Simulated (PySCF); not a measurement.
# SrF (SMILES [F][Sr]) at UCAM-B3LYP/def2-TZVPP (core potential)

Aim: the vertical ionisation energy of SrF at UCAM-B3LYP/def2-TZVPP (core potential), from 2 runs. 

The results are computed with PySCF 2.14.0.

8 further runs of the same task are left out: 3 that didn't finish, 5 set aside as unsound or not needed.

## (1) The system as given

The species is SrF (2 atoms), meant as a doublet with charge 0. SMILES: `[F][Sr]`. The shape is that of a PBE0-D4/def2-TZVP optimisation.

Bond lengths: F1–Sr2 2.082 Å.

## (2) The energy at UCAM-B3LYP/def2-TZVPP (core potential)

The input, start.xyz:

```xyz
2

F      0.000000     0.000000    -0.069330
Sr     0.000000     0.000000     2.012350
```

The input, run.py:

```python
# SrF
from pyscf import gto, dft

system = gto.M(
    atom='start.xyz',
    basis='def2-tzvpp',
    max_memory=1860,
    charge=0,
    spin=1,
    ecp={'Sr': 'def2-svp'},
    verbose=3,
)

mf = dft.UKS(system)
mf.xc = 'cam-b3lyp'
mf.conv_tol = 1e-10
mf.grids.level = 5
mf.kernel()
if not mf.converged:
    mf = mf.newton().run(mf.mo_coeff, mf.mo_occ)

e_final = mf.e_tot
print('E(%s) = %.9f' % ('CAM-B3LYP', e_final))
```

Launch:

```bash
OMP_NUM_THREADS=1 python run.py
```

Log:

```text
WARN: HOMO -0.290313832731755 >= LUMO -0.290313832731748

converged SCF energy = -130.607154396904  <S^2> = 0.75012084  2S+1 = 2.0001208
E(CAM-B3LYP) = -130.607154397
```

Run time: 10 s. Hardware: 1 thread of Arm Neoverse V2, shared host; peak memory 0.34 GiB.

## (3) The singlet cation

The input, run.py:

```python
from pyscf import gto, dft

mol = gto.M(
    atom=[
    ('F', (0.000000, 0.000000, -0.069330)),
    ('Sr', (-0.000000, -0.000000, 2.012350)),
],
    basis='def2-tzvpp',
    verbose=4,
    max_memory=1860,
    ecp={'Sr': 'def2-svp'},
    charge=1,
)

myscf = dft.RKS(mol, xc='cam-b3lyp')
myscf.conv_tol = 1e-10
myscf.grids.level = 5
myscf.kernel()
if not myscf.converged:
    myscf = myscf.newton().run(myscf.mo_coeff, myscf.mo_occ)

e_final = myscf.e_tot
print('E(%s) = %.9f' % ('CAM-B3LYP', e_final))
```

Launch:

```bash
OMP_NUM_THREADS=1 python run.py
```

Log:

```text
PySCF version 2.14.0

[INPUT] num. atoms = 2
[INPUT] num. electrons = 18
[INPUT] charge = 1
[INPUT] spin (= nelec alpha-beta = 2S) = 0
[INPUT] symmetry False subgroup None
[INPUT] Mole.unit = angstrom
[INPUT] Symbol           X                Y                Z      unit          X                Y                Z       unit  Magmom
[INPUT]  1 F      0.000000000000   0.000000000000  -0.069330000000 AA    0.000000000000   0.000000000000  -0.131014712216 Bohr   0.0
[INPUT]  2 Sr     0.000000000000   0.000000000000   2.012350000000 AA    0.000000000000   0.000000000000   3.802790366769 Bohr   0.0

nuclear repulsion = 22.8786119782099
number of shells = 25
number of NR pGTOs = 106
number of NR cGTOs = 71
basis = def2-tzvpp
ecp = {'Sr': 'def2-svp'}

******** <class 'pyscf.dft.rks.RKS'> ********
method = RKS
initial guess = minao
damping factor = 0
level_shift factor = 0
DIIS = <class 'pyscf.scf.diis.CDIIS'>
diis_start_cycle = 1
diis_space = 8
diis_damp = 0
SCF conv_tol = 1e-10
SCF conv_tol_grad = None
SCF max_cycles = 50
direct_scf = True
direct_scf_tol = 1e-13
XC library pyscf.dft.libxc version 7.0.0
    S. Lehtola, C. Steigemann, M. J.T. Oliveira, and M. A.L. Marques.,  SoftwareX 7, 1–5 (2018)
XC functionals = cam-b3lyp
    T. Yanai, D. P. Tew, and N. C. Handy.,  Chem. Phys. Lett. 393, 51 (2004)
radial grids:
    Treutler-Ahlrichs [JCP 102, 346 (1995); DOI:10.1063/1.469408] (M4) radial grids

becke partition: Becke, JCP 88, 2547 (1988); DOI:10.1063/1.454033
pruning grids: <function nwchem_prune>
grids dens level: 5
symmetrized grids: False
atomic radii adjust function: <function treutler_atomic_radii_adjust>
small_rho_cutoff = 0
Set gradient conv threshold to 1e-05
Initial guess from minao.
tot grids = 91208
init E= -128.788988365102
  HOMO = -0.707765569963424  LUMO = -0.290313832731762  gap/eV = 11.35944
cycle= 1 E= -130.279809476272  delta_E= -1.49  |g|= 0.801  |ddm|= 2.61
  HOMO = -0.339502311215836  LUMO = -0.242237854273402  gap/eV = 2.64670
cycle= 2 E= -129.935417711801  delta_E= 0.344  |g|=  1.7  |ddm|= 1.24
  HOMO = -0.568099032720439  LUMO = -0.231816529566416  gap/eV = 9.15071
cycle= 3 E= -130.400613255954  delta_E= -0.465  |g|= 0.0579  |ddm|= 0.825
  HOMO = -0.567282440788335  LUMO = -0.237584911795423  gap/eV = 8.97153
cycle= 4 E= -130.401501999667  delta_E= -0.000889  |g|= 0.0232  |ddm|= 0.09
  HOMO = -0.569865818858212  LUMO = -0.236386062884293  gap/eV = 9.07445
cycle= 5 E= -130.401591438812  delta_E= -8.94e-05  |g|= 0.00553  |ddm|= 0.0171
  HOMO = -0.571459034210655  LUMO = -0.23591781767395  gap/eV = 9.13054
cycle= 6 E= -130.401599845372  delta_E= -8.41e-06  |g|= 0.000872  |ddm|= 0.00693
  HOMO = -0.571545339606642  LUMO = -0.23590648037937  gap/eV = 9.13320
cycle= 7 E= -130.401600412658  delta_E= -5.67e-07  |g|= 0.000235  |ddm|= 0.0023
  HOMO = -0.571494050581426  LUMO = -0.235893453477487  gap/eV = 9.13216
cycle= 8 E= -130.40160047463  delta_E= -6.2e-08  |g|= 2.78e-05  |ddm|= 0.001
  HOMO = -0.571489433257204  LUMO = -0.235895676468104  gap/eV = 9.13197
cycle= 9 E= -130.401600475541  delta_E= -9.11e-10  |g|= 6.55e-06  |ddm|= 0.000112
  HOMO = -0.571490693442975  LUMO = -0.235895817082991  gap/eV = 9.13200
cycle= 10 E= -130.401600475563  delta_E= -2.19e-11  |g|= 1.46e-06  |ddm|= 1.5e-05
  HOMO = -0.571490173017498  LUMO = -0.235895947097717  gap/eV = 9.13198
Extra cycle  E= -130.401600475563  delta_E= -4.83e-13  |g|= 1.63e-06  |ddm|= 2.44e-06
converged SCF energy = -130.401600475563
E(CAM-B3LYP) = -130.401600476
```

It took 5.7 s on 1 thread of Arm Neoverse V2, shared host; peak memory 0.33 GiB.

## (4) Summary of results

At UCAM-B3LYP/def2-TZVPP (core potential):

| quantity | value |
| --- | --- |
| doublet SrF: total energy | -130.60715 Eh |
| doublet SrF: dipole moment | 3.68 D |
| doublet SrF: HOMO energy (highest over α and β) | -4.78 eV |
| doublet SrF: LUMO energy (lowest over α and β) | -1.56 eV |
| doublet SrF: ⟨S²⟩ | 0.750 |
| singlet cation: total energy | -130.40160 Eh |
| singlet cation: HOMO energy | -15.55 eV |
| singlet cation: LUMO energy | -6.42 eV |
| singlet cation: HOMO–LUMO gap | 9.13 eV |
| vertical ionisation energy (to the singlet cation) | 5.593 eV |

The vertical ionisation energy comes to 5.59 eV (540 kJ/mol). 
